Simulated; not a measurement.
# (H2In-mu-F)2 (In2H4F2): the relaxed shape and its frontier levels

What does (H2In-mu-F)2 (In2H4F2) look like as a singlet, and where do its frontier electrons sit?

Computed with an electronic-structure code, Gaussian basis. Level: RKS PBE0-D4/def2-TZVP.

The runs, in order: relaxation at B3LYP-D4/def2-SVP; a search for the lowest solution at PBE0-D4/def2-SVP; a single point at PBE0-D4/def2-TZVP.

**1. The system as given**

8 atoms, charge 0, spin multiplicity 1.

Atoms are counted from 1 here; the program's logs count them from 0.

Bond lengths: In1–H2 1.675 Å, In1–H3 1.674 Å, In1–F4 2.233 Å, In1–F8 2.226 Å, F4–In5 2.226 Å, In5–H6 1.675 Å, In5–H7 1.675 Å, In5–F8 2.232 Å. Angles: H2–In1–H3 142.2°, H2–In1–F4 104.8°, H2–In1–F8 105.0°, H3–In1–F4 104.7°, H3–In1–F8 104.9°, F4–In1–F8 75.3°, In1–F4–In5 104.7°, F4–In5–H6 104.8°, F4–In5–H7 105.0°, F4–In5–F8 75.3°, H6–In5–H7 142.3°, H6–In5–F8 104.7°, H7–In5–F8 104.8°, In1–F8–In5 104.7°.

In takes the def2 core potential. No spin-orbit coupling is included.

The start is a GFN2-xTB geometry.

**2. Optimising with B3LYP-D4/def2-SVP**

Input file in.yaml:

```yaml
crystal:
  periodic: [false, false, false]
  atoms:
    - {symbol: In, position_ang: [0.100080, -1.092010, -1.383140]}
    - {symbol: H, position_ang: [0.962130, -0.349860, -2.612840]}
    - {symbol: H, position_ang: [-0.710960, -2.506530, -1.002920]}
    - {symbol: F, position_ang: [-1.149150, 0.533250, -0.498600]}
    - {symbol: In, position_ang: [-0.100610, 1.091530, 1.383930]}
    - {symbol: H, position_ang: [-0.966050, 0.328380, 2.598460]}
    - {symbol: H, position_ang: [0.705720, 2.515210, 1.025580]}
    - {symbol: F, position_ang: [1.158820, -0.519960, 0.489530]}
basis:
  gaussian: {orbitals: def2-SVP}
hamiltonian: {xc: {name: B3LYP}, dispersion: d4}
scf: {omitted_lower_state_checks: [starts]}
output: {orbitals: {seedname: orbitals}}
relax: {f_tol: 0.02, max_steps: 100}
```

The run is started by

```console
$ dft run in.yaml --threads 2 --pin off --events-out ev --progress --plain --max-ram 4352MiB
```

Output, shortened:

```text
Functional definition: B3LYP
  name "B3LYP"
  cite "Stephens, Devlin, Chabalowski & Frisch, J. Phys. Chem. 98, 11623 (1994) doi:10.1021/j100096a001"
  cite "Becke, Phys. Rev. A 38, 3098 (1988) doi:10.1103/PhysRevA.38.3098"
  cite "Lee, Yang & Parr, Phys. Rev. B 37, 785 (1988) doi:10.1103/PhysRevB.37.785"
  cite "Vosko, Wilk & Nusair, Can. J. Phys. 58, 1200 (1980) doi:10.1139/p80-159"
[...]
1230 factors; integrals over basis functions are off by at most 2.8e-4 eV
[...]
mean field -15847.85507640 eV, -582.3979319957 hartree, gradient 3.8e-6 eV, S^2 0.000000; 0 other end points of the search recorded, 0 dependent functions left out
[...]
reference -15847.85539519 eV, -582.3979437112 hartree; 32, 32 occupied and 68, 68 virtual orbitals, 1230 factors
relax step   1: F+E_penalty+E_count = -15848.11319133 eV  Δ(F+E_penalty+E_count) = +0.000e0 eV  max|allowed force component| = 1.045e0 eV/Å  Δτ_max = 0.0000 Å  (24 SCF iters, accepted)
[...]
relax step   3: F+E_penalty+E_count = -15848.24979422 eV  Δ(F+E_penalty+E_count) = -2.400e-2 eV  max|allowed force component| = 3.113e-2 eV/Å  Δτ_max = 0.0657 Å  (28 SCF iters, accepted)
[...]
relax step   4: F+E_penalty+E_count = -15848.25011317 eV  Δ(F+E_penalty+E_count) = -3.190e-4 eV  max|allowed force component| = 6.390e-3 eV/Å  Δτ_max = 0.0103 Å  (21 SCF iters, accepted)
[...]
1230 factors; integrals over basis functions are off by at most 2.7e-4 eV
mean field -15847.98827153 eV, -582.4028268265 hartree, gradient 1.9e-5 eV, S^2 0.000000; 0 other end points of the search recorded, 0 dependent functions left out
[...]
reference -15847.98858691 eV, -582.4028384163 hartree; 32, 32 occupied and 68, 68 virtual orbitals, 1230 factors
Total energy: -15848.25042855 eV, -582.4124609191 hartree
Atom 0 at     0.094725    -1.051072    -1.333868 Å, force    -0.002330     0.003551    -0.000338 eV/Å
Atom 1 at     0.977951    -0.296361    -2.591697 Å, force     0.002612     0.003233    -0.001817 eV/Å
Atom 2 at    -0.730652    -2.501867    -0.951509 Å, force    -0.001760    -0.003059     0.001582 eV/Å
Atom 3 at    -1.120342     0.517511    -0.486658 Å, force     0.004214    -0.005860     0.000518 eV/Å
Atom 4 at    -0.095090     1.050614     1.334219 Å, force     0.003797    -0.001725    -0.001129 eV/Å
Atom 5 at    -0.980926     0.279452     2.580350 Å, force    -0.002281    -0.002171     0.002289 eV/Å
Atom 6 at     0.725753     2.508562     0.970330 Å, force     0.002137     0.002945    -0.002699 eV/Å
Atom 7 at     1.128561    -0.506828     0.478834 Å, force    -0.006390     0.003086     0.001594 eV/Å
Dipole moment:    -0.001346    -0.001733     0.001296 e Å
Checks for a lower state left out: starts
```

Run time: 17 s. Hardware: 2 threads of Arm Neoverse V1, shared host; peak memory 0.25 GiB.

Step by step:

```csv
step,energy from step 1 (eV),largest force component (eV/Å)
1,0.0000,1.0446
2,-0.1126,0.3270
3,-0.1366,0.0311
4,-0.1369,0.0064
```

Bond lengths before and after, largest changes first:

```csv
bond,before (Å),after (Å),change (Å)
In1–F4,2.233,2.157,-0.075
In5–F8,2.232,2.157,-0.075
In1–F8,2.226,2.157,-0.069
F4–In5,2.226,2.157,-0.069
In1–H3,1.674,1.712,+0.038
In5–H7,1.675,1.712,+0.037
In5–H6,1.675,1.712,+0.037
In1–H2,1.675,1.712,+0.037
```

Bonds by kind at the end (by distance):

```csv
bond,count,shortest (Å),longest (Å)
F–In,4,2.157,2.157
H–In,4,1.712,1.712
```

**3. Searching for the lowest solution, PBE0-D4/def2-SVP**

start.molden holds the orbitals of an earlier run on this state, so that the run starts from the solution found there.

Input file in.yaml:

```yaml
crystal:
  periodic: [false, false, false]
  atoms:
    - {symbol: In, position_ang: [0.094725, -1.051072, -1.333868]}
    - {symbol: H, position_ang: [0.977951, -0.296361, -2.591697]}
    - {symbol: H, position_ang: [-0.730652, -2.501867, -0.951509]}
    - {symbol: F, position_ang: [-1.120342, 0.517511, -0.486658]}
    - {symbol: In, position_ang: [-0.095090, 1.050614, 1.334219]}
    - {symbol: H, position_ang: [-0.980926, 0.279452, 2.580350]}
    - {symbol: H, position_ang: [0.725753, 2.508562, 0.970330]}
    - {symbol: F, position_ang: [1.128561, -0.506828, 0.478834]}
basis:
  gaussian: {orbitals: def2-SVP, initial_orbitals: start.molden}
hamiltonian: {xc: pbe0, dispersion: d4}
output: {orbitals: {seedname: orbitals}}
```

Launched as before.

Output:

```text
Functional definition: PBE0
  name "PBE0"
  cite "Adamo & Barone, J. Chem. Phys. 110, 6158 (1999) doi:10.1063/1.478522"
  cite "Perdew, Burke & Ernzerhof, Phys. Rev. Lett. 77, 3865 (1996) doi:10.1103/PhysRevLett.77.3865"
  parent pbe
  parameter a = 0.25
  parameter kappa = 0.804
  parameter beta = 0.06672455060314922
  exchange = (1 - a)*pbe_x(kappa = kappa, mu = beta*pi^2/3) + a*exact_x
  correlation = pbe_c(beta = beta)
1134 factors; integrals over basis functions are off by at most 3.9e-4 eV
mean field evaluation 1: about -15838.8041 eV, gradient 3.1e0 eV
mean field evaluation 2: about -15838.8274 eV, gradient 2.1e-2 eV
mean field evaluation 4: about -15838.8937 eV, gradient 2.8e-4 eV
mean field evaluation 8: about -15835.0596 eV, gradient 4.8e1 eV
mean field evaluation 16: about -15838.8937 eV, gradient 1.8e-2 eV
mean field -15838.89373305 eV, -582.0686087018 hartree, gradient 1.8e-5 eV, S^2 0.000000; 1 other end points of the search recorded, 0 dependent functions left out
reference -15838.89377890 eV, -582.0686103868 hartree; 32, 32 occupied and 68, 68 virtual orbitals, 1134 factors
Total energy: -15839.03113274 eV, -582.0736580472 hartree
```

Wall time 2.9 s (2 threads of Arm Neoverse V1, shared host).

HOMO -8.45 eV, LUMO -0.86 eV.

**4. Single point, PBE0-D4/def2-TZVP**

in.yaml, as its differences from that of step 3:

```diff
@@ -12,4 +12,5 @@
 basis:
-  gaussian: {orbitals: def2-SVP, initial_orbitals: start.molden}
+  gaussian: {orbitals: def2-TZVP, initial_orbitals: start.molden}
 hamiltonian: {xc: pbe0, dispersion: d4}
+scf: {omitted_lower_state_checks: [starts]}
 output: {orbitals: {seedname: orbitals}}
```

The command is unchanged.

Output:

```text
Functional definition: PBE0
  name "PBE0"
  cite "Adamo & Barone, J. Chem. Phys. 110, 6158 (1999) doi:10.1063/1.478522"
  cite "Perdew, Burke & Ernzerhof, Phys. Rev. Lett. 77, 3865 (1996) doi:10.1103/PhysRevLett.77.3865"
  parent pbe
  parameter a = 0.25
  parameter kappa = 0.804
  parameter beta = 0.06672455060314922
  exchange = (1 - a)*pbe_x(kappa = kappa, mu = beta*pi^2/3) + a*exact_x
  correlation = pbe_c(beta = beta)
these checks for a lower state are left out or cut short: starts
1450 factors; their error is unknown
mean field evaluation 1: about -15842.9906 eV, gradient 1.7e2 eV
mean field evaluation 2: about -15845.9241 eV, gradient 4.1e0 eV
mean field evaluation 4: about -15846.0801 eV, gradient 3.2e-1 eV
mean field evaluation 8: about -15846.0802 eV, gradient 1.8e-5 eV
mean field -15846.08024092 eV, -582.3327079948 hartree, gradient 1.8e-5 eV, S^2 0.000000; 0 other end points of the search recorded, 0 dependent functions left out
reference -15846.08029050 eV, -582.3327098170 hartree; 32, 32 occupied and 154, 154 virtual orbitals, 1450 factors
Total energy: -15846.21764434 eV, -582.3377574775 hartree
Checks for a lower state left out: starts
```

Wall time 4.7 s (2 threads of Arm Neoverse V1, shared host); peak memory 0.48 GiB.

HOMO -8.55 eV, LUMO -1.07 eV.

Mulliken charges, from this run's orbitals:

```csv
atom,value (e)
In1,0.71
H2,-0.08
H3,-0.08
F4,-0.55
In5,0.71
H6,-0.08
H7,-0.08
F8,-0.55
```

Largest Mayer bond orders: In1–H2 0.92; In1–H3 0.92; In5–H6 0.92; In5–H7 0.92; In1–F8 0.37; F4–In5 0.37; In1–F4 0.37; In5–F8 0.37.

**5. What came out**

```
                       quantity                           value
                    point group                             D2h
                 commonest bond  F–In, 4 of mean length 2.157 Å
HOMO, LUMO at PBE0-D4/def2-TZVP                 -8.55, -1.07 eV
    dipole at B3LYP-D4/def2-SVP                          0.01 D
```

**Reading.** The molecule keeps its bonding pattern by the stored test; the atoms moved 0.05 Å (rms). No usable vibrations, so a minimum isn't proven.
